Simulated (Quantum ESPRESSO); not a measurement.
Something may be wrong with this Quantum ESPRESSO 7.5 calculation of CoMo.

The input run.py:

```python
import numpy as np
from ase.calculators.espresso import Espresso, EspressoProfile
from ase.io import read

atoms = read('CoMo.xyz')
atoms.set_initial_magnetic_moments([1.0, 2.0])

input_data = {
    'control': {'calculation': 'scf', 'prefix': 'pwscf', 'outdir': './tmp', 'tprnfor': True, 'tstress': True, 'disk_io': 'nowf'},
    'system': {'ecutwfc': 56.0, 'ecutrho': 448.0, 'nbnd': 21, 'occupations': 'smearing', 'smearing': 'fd', 'degauss': 0.00367493, 'nspin': 2, 'tot_charge': 8.0},
    'electrons': {'conv_thr': 4e-10, 'electron_maxstep': 100, 'mixing_beta': 0.3},
}
pseudopotentials = {'Mo': 'mo_pbesol_v1.uspp.F.UPF', 'Co': 'co_pbesol_v1.2.uspp.F.UPF'}
profile = EspressoProfile(command='mpirun -n 2 pw.x -nk 2', pseudo_dir='pseudo')
dft = Espresso(profile=profile, input_data=input_data, pseudopotentials=pseudopotentials, kpts=(8, 8, 5), koffset=(0, 0, 0))
atoms.calc = dft

print(f'energy {atoms.get_potential_energy():.8f} eV')
print('forces (eV/A)')
print(np.round(atoms.get_forces(), 6))
print('stress (eV/A^3, Voigt)')
print(np.round(atoms.get_stress(), 8))
print(f'Fermi level {dft.get_fermi_level():.4f} eV')
```

Contents of CoMo.xyz:

```xyz
2
Lattice="2.6949279053 0.0000000000 0.0000000000 -1.3474639526 2.3338760273 0.0000000000 0.0000000000 0.0000000000 4.1836180000" Properties=species:S:1:pos:R:3 pbc="T T T"
Mo    -0.0000000001      1.5559173516      0.0000000000
Co     1.3474639528      0.7779586757      2.0918090000
```

Potentials or basis: GBRV 1.5 PBEsol.

Command:

```sh
$ OMP_NUM_THREADS=1 python run.py
```

Output:

```text
energy -6101.29098283 eV
forces (eV/A)
[[ 0.  0.  0.]
 [-0. -0.  0.]]
stress (eV/A^3, Voigt)
[ 6.75924407  6.75924407  6.74620256  0.         -0.         -0.        ]
Fermi level 17.4569 eV
```

espresso.pwo:

```text
[... 1053 lines left out ...]
```

Question: Diagnose the run.

Answer: Self-consistency was reached. The input holds a flaw that was put in on purpose: far too large a charge (tot_charge = 8). The program doesn't stop on it, so the numbers can't be trusted though the run ends normally.

The PBEsol single point behind this (2 atoms in its input) needed 85 s of wall time on 2 MPI ranks of Arm Neoverse N1. The host was shared, so the time is rough.
